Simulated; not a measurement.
# AlBH₆OSi: a spread of methods and bases

Aim: run AlBH₆OSi under a spread of inputs, and see what each costs and gives.

Program: an electronic-structure code, Gaussian basis. Level of theory: the settings change from run to run. These are calculated values, not measurements.

## 1. The relaxed structure

An earlier PBE0-D4 in a triple-zeta def2 set relaxation fixed the geometry.

SMILES `[AlH2][BH]O[SiH3]`, 10 atoms, charge 0, spin multiplicity 1.

Atoms are counted from 1 here; the program's logs count them from 0.

Bond lengths: Al1–B2 2.151 Å, Al1–H5 1.596 Å, Al1–H6 1.596 Å, B2–O3 1.357 Å, B2–H7 1.215 Å, O3–Si4 1.661 Å, Si4–H8 1.485 Å, Si4–H9 1.482 Å, Si4–H10 1.482 Å. Angles: B2–Al1–H5 121.6°, B2–Al1–H6 121.6°, H5–Al1–H6 116.7°, Al1–B2–O3 119.9°, Al1–B2–H7 123.4°, O3–B2–H7 116.7°, B2–O3–Si4 131.6°, O3–Si4–H8 109.9°, O3–Si4–H9 107.9°, O3–Si4–H10 107.9°, H8–Si4–H9 110.6°, H8–Si4–H10 110.6°, H9–Si4–H10 109.8°.

As a file:

```xyz
10

Al   -0.30401    2.58865    0.10814
B     0.07336    0.51580    0.54161
O    -0.04592   -0.41379   -0.44025
Si    0.17088   -2.06048   -0.43134
H     0.85931    3.56820   -0.37476
H    -1.75419    3.23008    0.28598
H     0.39586    0.11022    1.64083
H     0.56773   -2.51125    0.92688
H    -1.10765   -2.69152   -0.83633
H     1.22782   -2.38700   -1.41776
```

## 2. wB97X/def2-TZVPP

This run has charge +1, multiplicity 2, high accuracy.

in.yaml

```yaml
crystal:
  periodic: [false, false, false]
  atoms:
    - {symbol: Al, position_ang: [-0.304012, 2.588649, 0.108141]}
    - {symbol: B, position_ang: [0.073360, 0.515798, 0.541614]}
    - {symbol: O, position_ang: [-0.045916, -0.413792, -0.440246]}
    - {symbol: Si, position_ang: [0.170876, -2.060484, -0.431344]}
    - {symbol: H, position_ang: [0.859314, 3.568200, -0.374761]}
    - {symbol: H, position_ang: [-1.754189, 3.230085, 0.285985]}
    - {symbol: H, position_ang: [0.395861, 0.110216, 1.640827]}
    - {symbol: H, position_ang: [0.567728, -2.511251, 0.926876]}
    - {symbol: H, position_ang: [-1.107648, -2.691522, -0.836326]}
    - {symbol: H, position_ang: [1.227825, -2.386999, -1.417765]}
basis:
  gaussian: {orbitals: def2-TZVPP}
total_charge: 1
magnetization: {spin_polarized: true, initial_magnetization: 1}
hamiltonian: {xc: {name: wB97X}}
accuracy: high
```

Command:

```console
> dft run in.yaml --threads 2 --pin off --events-out ev --progress --plain --max-ram 4352MiB
```

Output:

```text
Functional definition: wB97X
  name "wB97X"
  cite "Chai & Head-Gordon, J. Chem. Phys. 128, 084106 (2008) doi:10.1063/1.2834918"
  cite "Becke, J. Chem. Phys. 107, 8554 (1997) doi:10.1063/1.475007"
  parameter omega = 0.3/bohr
  parameter cx = 0.157706
  parameter cx1 = 0.726479
  parameter cx2 = 1.04760
  parameter cx3 = -5.70635
  parameter cx4 = 13.2794
  parameter css1 = -4.33879
  parameter css2 = 18.2308
  parameter css3 = -31.7430
  parameter css4 = 17.2901
  parameter cos1 = 2.37031
  parameter cos2 = -11.3995
  parameter cos3 = 6.58405
  parameter cos4 = -3.78132
  # The coefficients of nought are those of the uniform gas.
  exchange = spin_sum(e_x_unif_sr(omega)*poly(b97_u_x, 1 - cx, cx1, cx2, cx3, cx4)) + cx*exact_x_sr(omega)
      + exact_x_lr(omega)
  correlation = spin_sum(e_c_pw_same_spin*poly(b97_u_same, 1, css1, css2, css3, css4))
      + integral(e_c_pw_opposite_spin*poly(b97_u_opposite, 1, cos1, cos2, cos3, cos4))
3983 factors; integrals over basis functions are off by at most 2.1e-8 eV
590 factors; integrals over basis functions are off by at most 2.1e-9 eV
mean field evaluation 1: about -17278.1354 eV, gradient 5.3e1 eV
mean field evaluation 2: about -17260.1668 eV, gradient 8.5e1 eV
mean field evaluation 4: about -17287.8696 eV, gradient 1.5e0 eV
mean field evaluation 8: about -17287.9633 eV, gradient 1.9e-1 eV
mean field evaluation 16: about -17287.9644 eV, gradient 2.5e-3 eV
mean field evaluation 32: about -17287.9644 eV, gradient 7.4e-7 eV
mean field -17287.96440480 eV, -635.3209736734 hartree, gradient 4.4e-8 eV, S^2 0.756124; 0 other end points of the search recorded, 0 dependent functions left out
reference -17287.96440036 eV, -635.3209735102 hartree; 23, 22 occupied and 207, 208 virtual orbitals, 3983 factors
Total energy: -17287.96440036 eV, -635.3209735102 hartree
```

Run time: 48 s. Hardware: 2 threads of Intel Xeon 6975P-C, shared host; peak memory 2.4 GiB.

⟨S²⟩ 0.756.

## 3. CCSD(T)/aug-cc-pVDZ

This run has charge -1, multiplicity 2, density fitting with def2-universal-jkfit, a grid of angular degree 11, correlated electrons set to all, 1 DIIS vectors.

in.yaml, as its differences from that of step 2:

```diff
@@ -14,6 +14,6 @@
 basis:
-  gaussian: {orbitals: def2-TZVPP}
-total_charge: 1
+  gaussian: {orbitals: aug-cc-pVDZ, fitting: {mean_field: def2-universal-jkfit}, final_grid: {core_spheres: 5, valence_spheres: 4, degree: 11}}
+total_charge: -1
 magnetization: {spin_polarized: true, initial_magnetization: 1}
-hamiltonian: {xc: {name: wB97X}}
-accuracy: high
+hamiltonian: {xc: {name: HF}}
+correlation: {method: ccsd_t, electrons: all, diis_vectors: 1}
```

Launched as before.

Output, cut to the lines that bear on the results:

```text
Functional definition: HF
  name "HF"
  cite "Fock, Z. Phys. 61, 126 (1930) doi:10.1007/BF01340294"
  parent pbe
[...]
516 factors; integrals over basis functions are off by at most 4.0e-1 eV
[...]
mean field -17249.79804054 eV, -633.9183856567 hartree, gradient 2.4e-6 eV, S^2 0.756534; 17 other end points of the search recorded, 0 dependent functions left out
determinant -17249.79804054 eV, -633.9183856567 hartree, with singles and doubles -17264.83143725 eV, -634.4708527959 hartree
determinant -17249.37901969 eV, -633.9029869247 hartree, with singles and doubles -17264.10411658 eV, -634.4441242543 hartree
determinant -17249.37143243 eV, -633.9027080979 hartree, with singles and doubles -17264.11103847 eV, -634.4443786288 hartree
determinant -17249.23111487 eV, -633.8975515228 hartree, with singles and doubles -17263.91073966 eV, -634.4370177834 hartree
determinant -17248.69508920 eV, -633.8778529427 hartree, with singles and doubles -17263.54575114 eV, -634.4236047027 hartree
reference -17249.79804054 eV, -633.9183856567 hartree; 24, 23 occupied and 130, 131 virtual orbitals, 516 factors
second order -13.41309227 eV of doubles, -0.00000000 eV of singles
cycle   1  -14.97590777 eV  change   -5.5e-1 eV  update   4.1e-2
[...]
cycle  21  -15.01196061 eV  change   -6.3e-6 eV  update   5.6e-5
perturbative correction -0.46353628 eV, -0.0170346440 hartree
Total energy: -17265.27353742 eV, -634.4870996776 hartree
```

It took 4.5 min on 2 threads of Intel Xeon 6975P-C, shared host; peak memory 2.6 GiB.

⟨S²⟩ 0.757, T1 0.021.

## 4. LC-wPBE/def2-SVPD

Set apart from the defaults: density fitting with def2-universal-jkfit.

in.yaml, as its differences from that of step 3:

```diff
@@ -14,6 +14,4 @@
 basis:
-  gaussian: {orbitals: aug-cc-pVDZ, fitting: {mean_field: def2-universal-jkfit}, final_grid: {core_spheres: 5, valence_spheres: 4, degree: 11}}
-total_charge: -1
-magnetization: {spin_polarized: true, initial_magnetization: 1}
-hamiltonian: {xc: {name: HF}}
-correlation: {method: ccsd_t, electrons: all, diis_vectors: 1}
+  gaussian: {orbitals: def2-SVPD, fitting: {mean_field: def2-universal-jkfit}}
+hamiltonian: {xc: {name: LC-wPBE}}
+output: {forces: true}
```

Same command.

Output, cut to the lines that bear on the results:

```text
Functional definition: LC-wPBE
  name "LC-wPBE"
  cite "Vydrov & Scuseria, J. Chem. Phys. 125, 234109 (2006) doi:10.1063/1.2409292"
  cite "Heyd & Scuseria, J. Chem. Phys. 120, 7274 (2004) doi:10.1063/1.1668634"
  cite "Ernzerhof & Perdew, J. Chem. Phys. 109, 3313 (1998) doi:10.1063/1.476928"
  cite "Perdew, Burke & Ernzerhof, Phys. Rev. Lett. 77, 3865 (1996) doi:10.1103/PhysRevLett.77.3865"
  parent pbe
[...]
516 factors; integrals over basis functions are off by at most 4.1e-1 eV
516 factors; integrals over basis functions are off by at most 3.6e-3 eV
[...]
mean field -17283.15096891 eV, -635.1440831670 hartree, gradient 4.2e-5 eV, S^2 0.000000; 0 other end points of the search recorded, 0 dependent functions left out
[...]
reference -17283.15096892 eV, -635.1440831674 hartree; 23, 23 occupied and 116, 116 virtual orbitals, 516 factors
Total energy: -17283.15096892 eV, -635.1440831674 hartree
Atom 0 at    -0.304012     2.588649     0.108141 Å, force     0.005422    -0.001769     0.021303 eV/Å
Atom 1 at     0.073360     0.515798     0.541614 Å, force    -0.057555     0.322932    -0.062944 eV/Å
Atom 2 at    -0.045916    -0.413792    -0.440246 Å, force    -0.104546     0.701652    -0.052113 eV/Å
Atom 3 at     0.170876    -2.060484    -0.431344 Å, force     0.100321    -0.842426    -0.038143 eV/Å
Atom 4 at     0.859314     3.568200    -0.374761 Å, force    -0.033070    -0.031731     0.007689 eV/Å
Atom 5 at    -1.754189     3.230085     0.285985 Å, force     0.039243    -0.022333    -0.011133 eV/Å
Atom 6 at     0.395861     0.110216     1.640827 Å, force     0.044873    -0.085418     0.135553 eV/Å
Atom 7 at     0.567728    -2.511251     0.926876 Å, force     0.011724    -0.004654     0.044983 eV/Å
Atom 8 at    -1.107648    -2.691522    -0.836326 Å, force    -0.046567    -0.023825    -0.011847 eV/Å
Atom 9 at     1.227825    -2.386999    -1.417765 Å, force     0.040155    -0.012428    -0.033347 eV/Å
Dipole moment:     0.052748    -0.339459     0.034085 e Å
```

Wall time 1.4 s (2 threads of Intel Xeon 6975P-C, shared host).

Largest force 0.849 eV/Å, dipole 1.66 D.

## 5. PBE/6-31G*

Options: charge -1, multiplicity 2, atoms shaken by 0.03 Å, the search for lower states set to light.

in.yaml

```yaml
crystal:
  periodic: [false, false, false]
  atoms:
    - {symbol: Al, position_ang: [-0.270902, 2.581908, 0.101360]}
    - {symbol: B, position_ang: [0.109471, 0.531832, 0.566847]}
    - {symbol: O, position_ang: [-0.046271, -0.405423, -0.428864]}
    - {symbol: Si, position_ang: [0.200783, -2.067130, -0.384072]}
    - {symbol: H, position_ang: [0.868933, 3.613237, -0.380649]}
    - {symbol: H, position_ang: [-1.695549, 3.206339, 0.252961]}
    - {symbol: H, position_ang: [0.367280, 0.126846, 1.656260]}
    - {symbol: H, position_ang: [0.560195, -2.538905, 0.883871]}
    - {symbol: H, position_ang: [-1.125558, -2.667932, -0.794334]}
    - {symbol: H, position_ang: [1.205763, -2.425447, -1.432608]}
basis:
  gaussian: {orbitals: "6-31G*"}
total_charge: -1
magnetization: {spin_polarized: true, initial_magnetization: 1}
hamiltonian: {xc: {name: PBE}}
scf: {lower_state_search: light}
output: {forces: true}
```

The command is unchanged.

Output, cut to the lines that bear on the results:

```text
Functional definition: PBE
  name "PBE"
  cite "Perdew, Burke & Ernzerhof, Phys. Rev. Lett. 77, 3865 (1996) doi:10.1103/PhysRevLett.77.3865"
  parent pbe
[...]
958 factors; their error is unknown
[...]
mean field -17283.40824331 eV, -635.1535378268 hartree, gradient 7.7e-5 eV, S^2 0.753307; 2 other end points of the search recorded, 0 dependent functions left out
[...]
reference -17283.40829792 eV, -635.1535398337 hartree; 24, 23 occupied and 56, 57 virtual orbitals, 958 factors
Total energy: -17283.40829792 eV, -635.1535398337 hartree
Atom 0 at    -0.270902     2.581908     0.101360 Å, force     0.610583    -0.205662    -0.027173 eV/Å
Atom 1 at     0.109471     0.531832     0.566847 Å, force    -0.386157     0.946453    -0.418518 eV/Å
Atom 2 at    -0.046271    -0.405423    -0.428864 Å, force     0.176293    -0.196439    -0.329969 eV/Å
Atom 3 at     0.200783    -2.067130    -0.384072 Å, force    -1.120589     0.714038    -2.011049 eV/Å
Atom 4 at     0.868933     3.613237    -0.380649 Å, force     0.284671     0.201296    -0.120637 eV/Å
Atom 5 at    -1.695549     3.206339     0.252961 Å, force    -0.914159     0.363611     0.103002 eV/Å
Atom 6 at     0.367280     0.126846     1.656260 Å, force     0.329956    -0.659005     0.767303 eV/Å
Atom 7 at     0.560195    -2.538905     0.883871 Å, force     0.685982    -0.863622     1.991101 eV/Å
Atom 8 at    -1.125558    -2.667932    -0.794334 Å, force     0.160890    -0.164808     0.047248 eV/Å
Atom 9 at     1.205763    -2.425447    -1.432608 Å, force     0.172528    -0.135862    -0.001309 eV/Å
Dipole moment:     0.252465    -1.928921    -0.030967 e Å
```

Run time: 1.5 s. Hardware: 2 threads of Intel Xeon 6975P-C, shared host.

Largest force 2.410 eV/Å, ⟨S²⟩ 0.753.

[end of part 1 of 2]
